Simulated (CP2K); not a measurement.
**C9H20 (tetraethylmethane): PM6**

Wanted: a geometry optimisation of C9H20 (tetraethylmethane). 

Program for the calculation: CP2K 2026.2.

4 further runs of the same task are left out: 3 that didn't finish, 1 set aside as unsound or not needed.

**Experimental background.**

CRC Handbook of Chemistry and Physics quotes, for the gas at 298.15 K: heat of formation -55.8 kcal/mol.

The results are compared with them further down.

**1. The system as given**

C9H20 has 29 atoms, charge 0, and is taken as a singlet. SMILES: `CCC(CC)(CC)CC`. All atoms were displaced at random from a relaxed shape. The run starts from this shape.

Some bond lengths: C1–C2 1.459 Å, C2–C3 1.475 Å, C3–C4 1.549 Å, C4–C5 1.548 Å, C3–C6 1.566 Å, C6–C7 1.515 Å, C3–C8 1.658 Å, C8–C9 1.555 Å, C1–H10 1.118 Å, C1–H11 1.114 Å, C1–H12 1.150 Å, C2–H13 1.154 Å, C2–H14 1.084 Å, C4–H15 1.068 Å, C4–H16 1.112 Å, C5–H17 1.022 Å. Some angles: C1–C2–C3 117.3°, C2–C3–C4 114.2°, C2–C3–C6 108.4°, C2–C3–C8 110.3°, C4–C3–C6 111.8°, C4–C3–C8 102.6°, C6–C3–C8 109.5°, C3–C4–C5 112.4°, C3–C6–C7 114.4°, C3–C8–C9 113.5°.

**2. A geometry optimisation at PM6**

Input file molecule.inp:

```
&global
   project molecule
   run_type GEO_OPT
   print_level LOW
&end global

&force_eval
   method Quickstep
   &dft
      charge 0
      multiplicity 1
      &qs
         method PM6
         eps_default 1.0E-10
         &se
            &coulomb
               cutoff [angstrom] 50
               rc_range [angstrom] 0
            &end coulomb
            &exchange
               cutoff [angstrom] 50
               rc_range [angstrom] 0
            &end exchange
         &end se
      &end qs
      &poisson
         periodic NONE
         poisson_solver ANALYTIC
      &end poisson
      &scf
         scf_guess ATOMIC
         eps_scf 1.0E-07
         max_scf 100
         added_mos 2
         &diagonalization
            algorithm STANDARD
         &end diagonalization
         &mixing
            method DIRECT_P_MIXING
            alpha 0.4
         &end mixing
      &end scf
      &print
         &moments
            periodic F
            reference COM
            max_moment 1
         &end moments
         &mulliken OFF
         &end mulliken
         &hirshfeld OFF
         &end hirshfeld
      &end print
   &end dft
   &subsys
      &cell
         abc [angstrom] 18.3 16.1 18.6
         periodic NONE
      &end cell
      &coord
         C      0.124127     0.656598    -2.473259
         C      0.361743     1.040088    -1.085904
         C      0.000660     0.061284    -0.043108
         C     -1.470842    -0.418862    -0.104536
         C     -2.479465     0.741587     0.079159
         C      0.352899     0.676154     1.353724
         C      0.049054    -0.228822     2.529547
         C      0.850269    -1.345824    -0.257234
         C      2.391886    -1.155423    -0.196344
         H      0.767337    -0.199908    -2.792290
         H      0.411259     1.498381    -3.144461
         H     -0.969797     0.410828    -2.729299
         H     -0.265389     1.990175    -0.899517
         H      1.385847     1.337359    -0.889065
         H     -1.616750    -0.854153    -1.068815
         H     -1.723635    -1.187396     0.657943
         H     -2.461166     1.160044     1.011784
         H     -2.438281     1.473608    -0.700914
         H     -3.488199     0.304729     0.032937
         H     -0.330091     1.560217     1.493732
         H      1.333910     0.871891     1.399003
         H      0.660128    -1.135398     2.590819
         H      0.254182     0.370923     3.461394
         H     -1.002498    -0.479322     2.625188
         H      0.541698    -1.688004    -1.129048
         H      0.552387    -1.984350     0.564180
         H      2.635308    -0.782934     0.813651
         H      2.803571    -2.074138    -0.334611
         H      2.700124    -0.518619    -0.948693
      &end coord
      &topology
         &center_coordinates
         &end center_coordinates
      &end topology
   &end subsys
&end force_eval

&motion
   &geo_opt
      optimizer BFGS
      max_iter 100
      max_force 1.0E-04
      rms_force 6.7E-05
   &end geo_opt
   &print
      &trajectory
         &each
            geo_opt 1
         &end each
      &end trajectory
      &forces ON
         &each
            geo_opt 1
         &end each
      &end forces
      &restart OFF
      &end restart
      &restart_history OFF
      &end restart_history
   &end print
&end motion
```

Command:

```console
$ OMP_NUM_THREADS=1 cp2k.psmp -i molecule.inp -o molecule.out
```

Output:

```text
CP2K| version string:                                       CP2K version 2026.2
[...]
 GLOBAL| Method name                                                        CP2K
[...]
 GLOBAL| Run type                                                        GEO_OPT
[...]
                             - Atoms:                                         29
[...]
                             - Spherical basis functions:                     56
[...]
 Number of electrons:                                                         56
[...]
     1 P_Mix/Diag. 0.40E+00    0.0     0.81500580       -32.8853692066 -3.29E+01
[...]
  *** SCF run converged in    21 steps ***
[...]
 ENERGY| Total FORCE_EVAL ( QS ) energy [hartree]            -50.510718671405101
[...]
 OPT| Step number                                                              0
[...]
 OPT| Total energy [hartree]                                      -50.5107186714
[...]
 OPT| Step number                                                             18
[...]
 OPT| Total energy [hartree]                                      -50.5548468261
[...]
 OPT| Step number                                                             19
[...]
 OPT| Total energy [hartree]                                      -50.5548473087
[...]
 ***                    GEOMETRY OPTIMIZATION COMPLETED                      ***
[...]
     9 DIIS/Diag.  0.33E-07    0.0     0.00000006       -50.5548473087  1.71E-13
  *** SCF run converged in     9 steps ***
  Core-core repulsion energy [eV]:                           7299.08454200592314
  Core Hamiltonian energy [eV]:                             -2168.81144391355474
  Two-electron integral energy [eV]:                       -13011.88090803797422
  Electronic energy [eV]:                                   -8674.75189793254140
  Total energy [eV]:                                        -1375.66735592661780
  Atomic reference energy [eV]:                              1373.63492827849313
  Heat of formation [kcal/mol]:                               -46.86889870786366
[...]
 SE_DIPOLE| Moment [Debye]         -0.00062981      -0.00094854      -0.00016871
 SE_DIPOLE| Derivative [a.u.]       0.00000000       0.00000000       0.00000000
 ENERGY| Total FORCE_EVAL ( QS ) energy [hartree]            -50.554847308699635
[...]
```

Wall time 1.3 s (1 thread of Arm Neoverse V1, shared host).

Step by step:

| step | energy from the first frame kept (eV) | largest force (eV/Å) |
| --- | --- | --- |
| 1 | 0.0000 | 2.0919 |
| 2 | -0.2249 | 0.6039 |
| 3 | -0.2481 | 0.6648 |
| 4 | -0.2632 | 0.1238 |
| 5 | -0.2657 | 0.0663 |
| 6 | -0.2673 | 0.0551 |
| 7 | -0.2689 | 0.1121 |
| 8 | -0.2703 | 0.0930 |
| 9 | -0.2724 | 0.0594 |
| 10 | -0.2738 | 0.0471 |
| 11 | -0.2753 | 0.0569 |
| 12 | -0.2762 | 0.0467 |
| 13 | -0.2766 | 0.0374 |
| 14 | -0.2768 | 0.0224 |
| 15 | -0.2769 | 0.0099 |
| 16 | -0.2770 | 0.0098 |
| 17 | -0.2770 | 0.0094 |
| 18 | -0.2770 | 0.0062 |
| 19 | -0.2770 | 0.0042 |
| 20 | -0.2770 | 0.0042 |

After the run. Some bond lengths: C1–C2 1.527 Å, C2–C3 1.554 Å, C3–C4 1.554 Å, C4–C5 1.527 Å, C3–C6 1.554 Å, C6–C7 1.527 Å, C3–C8 1.554 Å, C8–C9 1.527 Å, C1–H10 1.096 Å, C1–H11 1.095 Å, C1–H12 1.096 Å, C2–H13 1.108 Å, C2–H14 1.108 Å, C4–H15 1.108 Å, C4–H16 1.108 Å, C5–H17 1.096 Å. Some angles: C1–C2–C3 114.7°, C2–C3–C4 110.6°, C2–C3–C6 107.1°, C2–C3–C8 110.6°, C4–C3–C6 110.6°, C4–C3–C8 107.2°, C6–C3–C8 110.6°, C3–C4–C5 114.7°, C3–C6–C7 114.7°, C3–C8–C9 114.6°.

**3. What came out**

At PM6:

```
               quantity           value
total energy at the end    -50.55485 Eh
          dipole moment          0.00 D
      heat of formation  -46.9 kcal/mol
```

**Reading.** At the final geometry: Some bond lengths: C1–C2 1.527 Å, C2–C3 1.554 Å, C3–C4 1.554 Å, C4–C5 1.527 Å, C3–C6 1.554 Å, C6–C7 1.527 Å, C3–C8 1.554 Å, C8–C9 1.527 Å, C1–H10 1.096 Å, C1–H11 1.095 Å, C1–H12 1.096 Å, C2–H13 1.108 Å, C2–H14 1.108 Å, C4–H15 1.108 Å, C4–H16 1.108 Å, C5–H17 1.096 Å. Some angles: C1–C2–C3 114.7°, C2–C3–C4 110.6°, C2–C3–C6 107.1°, C2–C3–C8 110.6°, C4–C3–C6 110.6°, C4–C3–C8 107.2°, C6–C3–C8 110.6°, C3–C4–C5 114.7°, C3–C6–C7 114.7°, C3–C8–C9 114.6°. The optimisation took 19 steps. The measured heat of formation at 298 K is -55.8 kcal/mol (CRC Handbook of Chemistry and Physics); the method is off by +8.9 kcal/mol.
